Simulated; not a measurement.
# ThTe: LAPW beside PAW

Does the method matter for ThTe? The same cell, functional and mesh are run with LAPW, all electrons, frozen-core PAW and all-electron PAW on datasets made for the crystal.

Method: DFT PBE, scalar-relativistic.

### 1 The structure to begin with

Symmetry: Pm-3m, No. 221, cubic system. Conventional cell: a = 3.827 Å, b = 3.827 Å, c = 3.827 Å, α = 90.00°, β = 90.00°, γ = 90.00°. Th (site symmetry m-3m) is surrounded by 8 Te at 3.31 Å. Te (site symmetry m-3m) has 8 Th at 3.31 Å as nearest neighbours.

Structure file:

```
CELL_PARAMETERS angstrom
3.82700 0.00000 0.00000
0.00000 3.82700 0.00000
0.00000 0.00000 3.82700
ATOMIC_POSITIONS crystal
Th 0.00000 0.00000 0.00000
Te 0.50000 0.50000 0.50000
```

The cell is a deposited one (Crystallography Open Database entry 9008792); the temperature and pressure of the measurement aren't taken into account, and nothing was relaxed.

Atoms are numbered in the order of the input: Th1, Te2.

### 2 LAPW, all electrons

Input file input.yaml:

```yaml
crystal:
  lattice:
    - [3.827, 0.0, 0.0]
    - [0.0, 3.827, 0.0]
    - [0.0, 0.0, 3.827]
  atoms:
    - { symbol: Th, position: [0.0, 0.0, 0.0] }
    - { symbol: Te, position: [0.5, 0.5, 0.5] }
kpoints:
  mp_grid: { grid: [9, 9, 9] }
  band_path:
    path:
      - [0.0, 0.0, 0.0]
      - [0.0, 0.5, 0.0]
      - [0.5, 0.5, 0.0]
      - [0.0, 0.0, 0.0]
      - [0.5, 0.5, 0.5]
      - [0.0, 0.5, 0.0]
      - [0.5, 0.5, 0.5]
      - [0.5, 0.5, 0.0]
    npoints: 14
scf:
  occupations: { method: fermi_dirac, width: 0.05 }
hamiltonian:
  xc: pbe
  pseudopotentials: { kind: all_electron, lapw: { basis_error: 0.0005 } }
output:
  forces: true
  stress: true
  eigenvalues: true
  populations: true
  dos: { projected: true, de: 0.2, e_range: [-14, 8] }
```

The run is started by

```sh
> dft run input.yaml --threads 1 --pin off --max-ram 2048MiB --backend cpu --events-out ev --progress --plain --runs-dir out
```

What it wrote:

```text
Th: projections on atomic orbitals take those of the free atom 1s2 2s2 2p6 3s2 3p6 3d10 4s2 4p6 4d10 4f14 5s2 5p6 5d10 5f0 6s2 6p6 6d2 7s2, of charge +0.00 (hamiltonian.pseudopotentials.projection_atoms)
Te: projections on atomic orbitals take those of the free atom 1s2 2s2 2p6 3s2 3p6 3d10 4s2 4p6 4d10 5s2 5p4, of charge +0.00 (hamiltonian.pseudopotentials.projection_atoms)
LAPW: plane waves up to 6.634 Å⁻¹, error target 5.0e-4 eV per atom; small_component_spin mean_spin; Te in spheres of 1.663 Å, 24 of its electrons in bands, Dirac shells []; Th in spheres of 1.651 Å, 30 of its electrons in bands, Dirac shells []
Engine: dft
Pseudopotentials: kind: all_electron
Pseudopotential: Th, LAPW, valence charge 30, Koelling and Harmon's equation, gaussian nucleus
Pseudopotential: Te, LAPW, valence charge 24, Koelling and Harmon's equation, gaussian nucleus
Functional definition: PBE
  parameter kappa = 0.804
  parameter beta = 0.06672455060314922
  exchange = pbe_x(kappa = kappa, mu = beta*pi^2/3)
  correlation = pbe_c(beta = beta)
Crystal: 2 atoms, lattice volume = 56.050 Å³
Basis set: ecut = 167.68985679041668 eV, 257 PW (Γ), exchange–correlation at level 2
Bands: 33, of which v1, the nominal top of the filled ones, is band 27 counted from 1 (26 counted from 0)
Symmetry: 48 space group operations
Space group: Pm-3m (ITA 221), of the structure as read, at distance tolerance 3.8e-5 Å
k-points: 35 of 729
Non-local potential: Th, projectors of the file, none
Non-local potential: Te, projectors of the file, none
Initial density: superposition of atomic densities (chi_scale 0.1, normalization cell, long waves kept (reshape's long-wave potential 0.00 eV rms))
Initial wavefunctions: plane waves of lowest kinetic energy (no species holds an atomic orbital)
Functional: x = pbe(κ = 0.804, μ = 0.2195149727645171), c = pbe(β = 0.06672455060314922)
iter 1 solved again at ethr=1.48e-4 eV; its pass at ethr=1.00e-1 eV (dr2=7.98e-2 eV) is discarded
SCF iter   1: F=—  HF=-904189.399172 eV  |F-HF|=—  |Δ(HF+E_count)|=         —  Δρ=9.82e-3  dr2=7.99e-2  ethr=1.48e-4  ⟨swp⟩=3.0  Hψ=7770  notcnv=0
preconditioner: auto → Kerker (q_TF=auto, 2.711 Å⁻¹)  [metal: Δε(μ)=0.030 eV  Ē_g=10.985 eV  σ=0.050 eV  W_gap=0.15  n_scr=18 (ndim 8)  ℏωp=19.8 eV  f_vac=0.000  D(μ)=1.73/eV (n_scr^D=18)]
SCF iter   2: F=—  HF=-904189.337703 eV  |F-HF|=—  |Δ(HF+E_count)|=   6.15e-2  Δρ=6.81e-3  dr2=2.10e-2  ethr=1.48e-4  ⟨swp⟩=2.8  Hψ=3856  notcnv=0
SCF iter   3: F=—  HF=-904189.336885 eV  |F-HF|=—  |Δ(HF+E_count)|=   8.18e-4  Δρ=4.90e-3  dr2=1.10e-2  ethr=3.89e-5  ⟨swp⟩=2.0  Hψ=3695  notcnv=0
SCF iter   4: F=—  HF=-904189.340740 eV  |F-HF|=—  |Δ(HF+E_count)|=         —  Δρ=1.37e-3  dr2=1.23e-3  ethr=2.03e-5  ⟨swp⟩=2.0  Hψ=3687  notcnv=0
the basis was enlarged: its passes take 435.2 KiB over the memory plan, 1 of 1 planned eigensolver slots
SCF iter   5: F=—  HF=-904189.340988 eV  |F-HF|=—  |Δ(HF+E_count)|=   2.47e-4  Δρ=5.47e-4  dr2=2.11e-4  ethr=2.28e-6  ⟨swp⟩=2.0  Hψ=3688  notcnv=0
SCF iter   6: F=—  HF=-904189.341055 eV  |F-HF|=—  |Δ(HF+E_count)|=   6.79e-5  Δρ=1.73e-4  dr2=4.32e-5  ethr=3.90e-7  ⟨swp⟩=2.0  Hψ=3687  notcnv=0
SCF iter   7: F=—  HF=-904189.341042 eV  |F-HF|=—  |Δ(HF+E_count)|=   1.35e-5  Δρ=1.27e-4  dr2=2.60e-5  ethr=8.00e-8  ⟨swp⟩=2.0  Hψ=3687  notcnv=0
SCF iter   8: F=—  HF=-904189.341038 eV  |F-HF|=—  |Δ(HF+E_count)|=   3.98e-6  Δρ=4.91e-5  dr2=4.06e-6  ethr=4.81e-8  ⟨swp⟩=2.0  Hψ=3687  notcnv=0
iter 9 solved again at ethr=2.25e-10 eV; its pass at ethr=7.51e-9 eV (dr2=1.21e-7 eV) is discarded
SCF iter   9: F=—  HF=-904189.341037 eV  |F-HF|=—  |Δ(HF+E_count)|=   1.34e-6  Δρ=1.71e-5  dr2=1.21e-7  ethr=2.25e-10  ⟨swp⟩=2.0  Hψ=6045  notcnv=0
SCF iter  10: F=-904189.341037 eV  HF=-904189.341037 eV  |F-HF|=2.41e-8  |Δ(HF+E_count)|=   5.94e-8  Δρ=4.86e-6  dr2=2.41e-8  ethr=2.25e-10  ⟨swp⟩=2.9  Hψ=3739  notcnv=0
SCF 1 converged in 10 iterations: F = -904189.341037 eV  dr2 = 2.41e-8
NSCF: frozen V_eff on 99 k-points
SCF converged after 10 iterations
Free energy (F): -904189.341037 eV
Harris-Foulkes:  -904189.341037 eV  (|F-HF|=2.41e-8)
Internal energy: -904189.329065 eV  (E = F + TS)
E sigma→0 (E₀):  -904189.335051 eV
Entropy (-TS):   -0.011972 eV (-5.986 meV/atom)
Fermi energy:    20.000894 eV
--- Per-component energies (eV) ---
  E_band       = -3017.821509
  E_kinetic    = 1054143.884904
  E_xc         = -17231.830205
  E_electrostatic = -1941101.383764  (all electrons and nuclei)
  E_smearing   = -0.011972  (= −TS)
  E_closure    = 0.000000  (closes the sum)
  E_atoms      = -904176.818431  (free atoms, spherical and without spin; not in F)
  Σ components = -904189.341037   (vs F -904189.341037, Δ=0.00e0)
  Basis errors (estimates in eV, not in F): energy 1.9e-4 per atom: plane waves 1.7e-4 (8.6e-5 summed), levels above the bands 4.5e-19, relativity 1.4e-8, radial functions 1.8e-5, core shells 4.4e-8; eigenvalues (radial functions only) 8.0e-7; not estimated: angular momenta, meshes, grids; target (lapw.basis_error) 5.0e-4; muffin-tin radii Te 1.663 Å, Th 1.651 Å
--- Forces (eV/Å), atoms counted from 1 ---
  atom   1  Th    -0.00000000     0.00000000    -0.00000000
  atom   2  Te    -0.00000000     0.00000000     0.00000000
  max |Σ_I F_I| component: 3.22e-30 eV/Å
--- Stress (GPa, compression-positive) ---
        1.885350      -0.000000       0.000000
       -0.000000       1.885350       0.000000
        0.000000       0.000000       1.885350
  P = ⅓ Tr σ = 1.8854 GPa (18.854 kbar)
--- Band table (eV; the first three rows and the last of 35) ---
  k-point 0: bands = ["-256.2675", "-164.0529", "-164.0529", "-164.0529", "-140.1506", "-90.1913", "-90.1913", "-90.1913", "-64.6533", "-64.6533", "-64.6533", "-64.6131", "-64.6131", "-20.0928", "-17.5352", "-17.5352", "-17.5352", "-17.5310", "-17.5310", "2.2340", "2.2340", "2.2340", "6.8525", "17.8990", "17.8990", "18.0007", "18.0007", "18.0007", "21.3524", "21.3524", "21.3524", "21.6242", "21.8286"]
  k-point 1: bands = ["-256.2675", "-164.0529", "-164.0529", "-164.0529", "-140.1506", "-90.1913", "-90.1913", "-90.1913", "-64.6533", "-64.6533", "-64.6533", "-64.6131", "-64.6130", "-20.0887", "-17.5354", "-17.5354", "-17.5352", "-17.5310", "-17.5302", "2.0934", "2.2468", "2.2468", "7.0361", "16.8978", "17.8926", "17.8926", "17.9752", "18.6140", "21.2673", "21.3339", "21.3339", "21.7915", "22.1803"]
  k-point 2: bands = ["-256.2675", "-164.0529", "-164.0529", "-164.0529", "-140.1506", "-90.1913", "-90.1913", "-90.1913", "-64.6533", "-64.6533", "-64.6533", "-64.6131", "-64.6130", "-20.0783", "-17.5361", "-17.5361", "-17.5351", "-17.5310", "-17.5279", "1.7712", "2.2792", "2.2792", "7.4963", "15.5238", "17.6182", "17.6182", "18.1937", "19.5212", "21.0183", "21.3184", "21.3184", "21.7081", "22.3040"]
  k-point 34: bands = ["-256.2675", "-164.0529", "-164.0529", "-164.0529", "-140.1506", "-90.1913", "-90.1913", "-90.1913", "-64.6534", "-64.6534", "-64.6534", "-64.6127", "-64.6127", "-19.9946", "-17.5394", "-17.5394", "-17.5390", "-17.5198", "-17.5198", "1.7099", "1.7205", "1.7205", "8.7157", "14.2144", "14.2144", "14.4334", "21.3730", "21.4148", "21.4148", "22.0421", "22.0592", "22.0592", "22.1122"]
--- Löwdin populations: 2 sites ---
  site symbol       q [e]
     0     Th     90.1583
     1     Te     51.7744
  spilling = 0.000474 (of n_electrons = 142.000000)
```

It took 21 s on 1 thread of Intel Xeon Platinum 8488C (Sapphire Rapids), shared host; peak memory 0.38 GiB.

Read from it: pressure 1.89 GPa; no gap.

At the corners of the path (eV, zero at the Fermi level):

```tsv
point	band 24	band 25	band 26	band 27	band 28	band 29	band 30
Γ	-2.10	-2.10	-2.00	-2.00	-2.00	1.35	1.35
X	-6.57	-2.91	-2.91	-1.13	0.25	1.17	1.39
M	-4.08	-4.08	-1.86	-1.85	0.89	0.89	1.27
Γ	-2.10	-2.10	-2.00	-2.00	-2.00	1.35	1.35
R	-5.88	-5.88	-5.88	1.46	1.46	1.46	2.06
X	-6.57	-2.91	-2.91	-1.13	0.25	1.17	1.39
R	-5.88	-5.88	-5.88	1.46	1.46	1.46	2.06
M	-4.08	-4.08	-1.86	-1.85	0.89	0.89	1.27
```

States per cell in windows of 1 eV (zero at the Fermi level; grid of 0.20 eV, so sharp peaks spill over the borders):

```tsv
from	to	total	Th 5f	Th 6d	Te 5p
-10	-9	0.00	0.00	0.00	0.00
-9	-8	0.00	0.00	0.00	0.00
-8	-7	0.00	0.00	0.00	0.00
-7	-6	0.05	0.00	0.01	0.03
-6	-5	1.08	0.01	0.27	0.64
-5	-4	1.72	0.05	0.39	1.10
-4	-3	1.43	0.07	0.31	0.96
-3	-2	1.70	0.13	0.34	1.17
-2	-1	0.35	0.02	0.27	0.04
-1	0	1.54	0.16	1.16	0.07
0	1	2.20	1.22	0.70	0.04
1	2	7.33	5.73	1.13	0.11
```

(Continued in part 2 of 2.)
